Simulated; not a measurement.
# Li2S, Li53S27 defect cell, Li55S27 defect cell: relaxing cell and atoms, single point and relaxing the atoms, part 2 of 4

The task, for Li2S, Li53S27 defect cell, Li55S27 defect cell: 5 runs in a chain (relaxing cell and atoms, single point and relaxing the atoms).

DFT PBE, scalar-relativistic, plane waves, PAW.

## (4) Relaxing the atoms: Li53S27 defect cell, charge -1

The COD entry's cell or inner coordinates are ideal or old and differ from later refinements, so a difference from it is no clean test against experiment.

It takes the final geometry of step 3: 1 atom is removed.

The input, input.yaml:

```yaml
crystal:
  lattice:
    - [0.0, 8.558447812, 8.558447812]
    - [8.558447812, 0.0, 8.558447812]
    - [8.558447812, 8.558447812, 0.0]
  atoms:
    - { symbol: Li, position: [0.0833333333, 0.0833333333, 0.4166666667] }
    - { symbol: Li, position: [0.0833333333, 0.0833333333, 0.75] }
    - { symbol: Li, position: [0.0833333333, 0.4166666667, 0.0833333333] }
    - { symbol: Li, position: [0.0833333333, 0.4166666667, 0.4166666667] }
    - { symbol: Li, position: [0.0833333333, 0.4166666667, 0.75] }
    - { symbol: Li, position: [0.0833333333, 0.75, 0.0833333333] }
    - { symbol: Li, position: [0.0833333333, 0.75, 0.4166666667] }
    - { symbol: Li, position: [0.0833333333, 0.75, 0.75] }
    - { symbol: Li, position: [0.4166666667, 0.0833333333, 0.0833333333] }
    - { symbol: Li, position: [0.4166666667, 0.0833333333, 0.4166666667] }
    - { symbol: Li, position: [0.4166666667, 0.0833333333, 0.75] }
    - { symbol: Li, position: [0.4166666667, 0.4166666667, 0.0833333333] }
    - { symbol: Li, position: [0.4166666667, 0.4166666667, 0.4166666667] }
    - { symbol: Li, position: [0.4166666667, 0.4166666667, 0.75] }
    - { symbol: Li, position: [0.4166666667, 0.75, 0.0833333333] }
    - { symbol: Li, position: [0.4166666667, 0.75, 0.4166666667] }
    - { symbol: Li, position: [0.4166666667, 0.75, 0.75] }
    - { symbol: Li, position: [0.75, 0.0833333333, 0.0833333333] }
    - { symbol: Li, position: [0.75, 0.0833333333, 0.4166666667] }
    - { symbol: Li, position: [0.75, 0.0833333333, 0.75] }
    - { symbol: Li, position: [0.75, 0.4166666667, 0.0833333333] }
    - { symbol: Li, position: [0.75, 0.4166666667, 0.4166666667] }
    - { symbol: Li, position: [0.75, 0.4166666667, 0.75] }
    - { symbol: Li, position: [0.75, 0.75, 0.0833333333] }
    - { symbol: Li, position: [0.75, 0.75, 0.4166666667] }
    - { symbol: Li, position: [0.75, 0.75, 0.75] }
    - { symbol: Li, position: [0.25, 0.25, 0.25] }
    - { symbol: Li, position: [0.25, 0.25, 0.5833333333] }
    - { symbol: Li, position: [0.25, 0.25, 0.9166666667] }
    - { symbol: Li, position: [0.25, 0.5833333333, 0.25] }
    - { symbol: Li, position: [0.25, 0.5833333333, 0.5833333333] }
    - { symbol: Li, position: [0.25, 0.5833333333, 0.9166666667] }
    - { symbol: Li, position: [0.25, 0.9166666667, 0.25] }
    - { symbol: Li, position: [0.25, 0.9166666667, 0.5833333333] }
    - { symbol: Li, position: [0.25, 0.9166666667, 0.9166666667] }
    - { symbol: Li, position: [0.5833333333, 0.25, 0.25] }
    - { symbol: Li, position: [0.5833333333, 0.25, 0.5833333333] }
    - { symbol: Li, position: [0.5833333333, 0.25, 0.9166666667] }
    - { symbol: Li, position: [0.5833333333, 0.5833333333, 0.25] }
    - { symbol: Li, position: [0.5833333333, 0.5833333333, 0.5833333333] }
    - { symbol: Li, position: [0.5833333333, 0.5833333333, 0.9166666667] }
    - { symbol: Li, position: [0.5833333333, 0.9166666667, 0.25] }
    - { symbol: Li, position: [0.5833333333, 0.9166666667, 0.5833333333] }
    - { symbol: Li, position: [0.5833333333, 0.9166666667, 0.9166666667] }
    - { symbol: Li, position: [0.9166666667, 0.25, 0.25] }
    - { symbol: Li, position: [0.9166666667, 0.25, 0.5833333333] }
    - { symbol: Li, position: [0.9166666667, 0.25, 0.9166666667] }
    - { symbol: Li, position: [0.9166666667, 0.5833333333, 0.25] }
    - { symbol: Li, position: [0.9166666667, 0.5833333333, 0.5833333333] }
    - { symbol: Li, position: [0.9166666667, 0.5833333333, 0.9166666667] }
    - { symbol: Li, position: [0.9166666667, 0.9166666667, 0.25] }
    - { symbol: Li, position: [0.9166666667, 0.9166666667, 0.5833333333] }
    - { symbol: Li, position: [0.9166666667, 0.9166666667, 0.9166666667] }
    - { symbol: S, position: [0.3333333333, 0.3333333333, 0.3333333333] }
    - { symbol: S, position: [0.3333333333, 0.3333333333, 0.6666666667] }
    - { symbol: S, position: [0.3333333333, 0.3333333333, 0.0] }
    - { symbol: S, position: [0.3333333333, 0.6666666667, 0.3333333333] }
    - { symbol: S, position: [0.3333333333, 0.6666666667, 0.6666666667] }
    - { symbol: S, position: [0.3333333333, 0.6666666667, 0.0] }
    - { symbol: S, position: [0.3333333333, 0.0, 0.3333333333] }
    - { symbol: S, position: [0.3333333333, 0.0, 0.6666666667] }
    - { symbol: S, position: [0.3333333333, 0.0, 0.0] }
    - { symbol: S, position: [0.6666666667, 0.3333333333, 0.3333333333] }
    - { symbol: S, position: [0.6666666667, 0.3333333333, 0.6666666667] }
    - { symbol: S, position: [0.6666666667, 0.3333333333, 0.0] }
    - { symbol: S, position: [0.6666666667, 0.6666666667, 0.3333333333] }
    - { symbol: S, position: [0.6666666667, 0.6666666667, 0.6666666667] }
    - { symbol: S, position: [0.6666666667, 0.6666666667, 0.0] }
    - { symbol: S, position: [0.6666666667, 0.0, 0.3333333333] }
    - { symbol: S, position: [0.6666666667, 0.0, 0.6666666667] }
    - { symbol: S, position: [0.6666666667, 0.0, 0.0] }
    - { symbol: S, position: [0.0, 0.3333333333, 0.3333333333] }
    - { symbol: S, position: [0.0, 0.3333333333, 0.6666666667] }
    - { symbol: S, position: [0.0, 0.3333333333, 0.0] }
    - { symbol: S, position: [0.0, 0.6666666667, 0.3333333333] }
    - { symbol: S, position: [0.0, 0.6666666667, 0.6666666667] }
    - { symbol: S, position: [0.0, 0.6666666667, 0.0] }
    - { symbol: S, position: [0.0, 0.0, 0.3333333333] }
    - { symbol: S, position: [0.0, 0.0, 0.6666666667] }
    - { symbol: S, position: [0.0, 0.0, 0.0] }
total_charge: -1
scf:
  occupations: { method: gaussian, width: 0.02 }
output:
  forces: true
  stress: false
  eigenvalues: true
hamiltonian:
  xc: pbe
kpoints:
  mp_grid: { grid: [1, 1, 1] }
relax:
  f_tol: 0.02
  adjacent_minimum: "off"
```

The run is started by

```bash
> dft run input.yaml --threads 4 --pin off --max-ram 12288MiB --backend cpu --events-out ev --progress --plain --runs-dir out
```

The program printed (excerpt; [...] marks lines left out):

```text
Warning: RAYON_NUM_THREADS=4 ignored (pool sized by the plan → 4); use --threads N
[...]
Pseudopotentials: kind: paw
Pseudopotential: Li, paw, valence charge 3, recommended cutoff 420 eV (normal), Li.paw
Pseudopotential: S, paw, valence charge 6, recommended cutoff 420 eV (normal), S.paw
Functional definition: PBE
[...]
Crystal: 80 atoms, lattice volume = 1253.762 Å³
[...]
    - { symbol: S, position: [0.0007647434199125613, 0.667123914412018, 0.3327223377507012] }
    - { symbol: S, position: [-0.00016012860455738576, 0.666826795271224, 0.6668267952712241] }
    - { symbol: S, position: [-0.00016012860455744127, 0.6668267952712241, -0.00016012860455744127] }
    - { symbol: S, position: [-0.004078236495496777, -0.004078236495496777, 0.34556804281982356] }
    - { symbol: S, position: [-0.00016012860455746322, -0.00016012860455746322, 0.6668267952712241] }
    - { symbol: S, position: [-0.004078236495496777, -0.004078236495496777, -0.004078236495496777] }
```

It took 16 s on 4 threads of Intel Xeon 6975P-C (Granite Rapids), shared host; peak memory 1.3 GiB.

The steps of the relaxation:

| step | energy from step 1 (eV/cell) | largest force component (eV/Å) |
| --- | --- | --- |
| 1 | 0.0000 | 0.4816 |
| 2 | -0.4216 | 0.1068 |
| 3 | -0.4504 | 0.0360 |
| 4 | -0.4583 | 0.0082 |

Step 1 is the start.

(Part 2 of 4 ends here.)
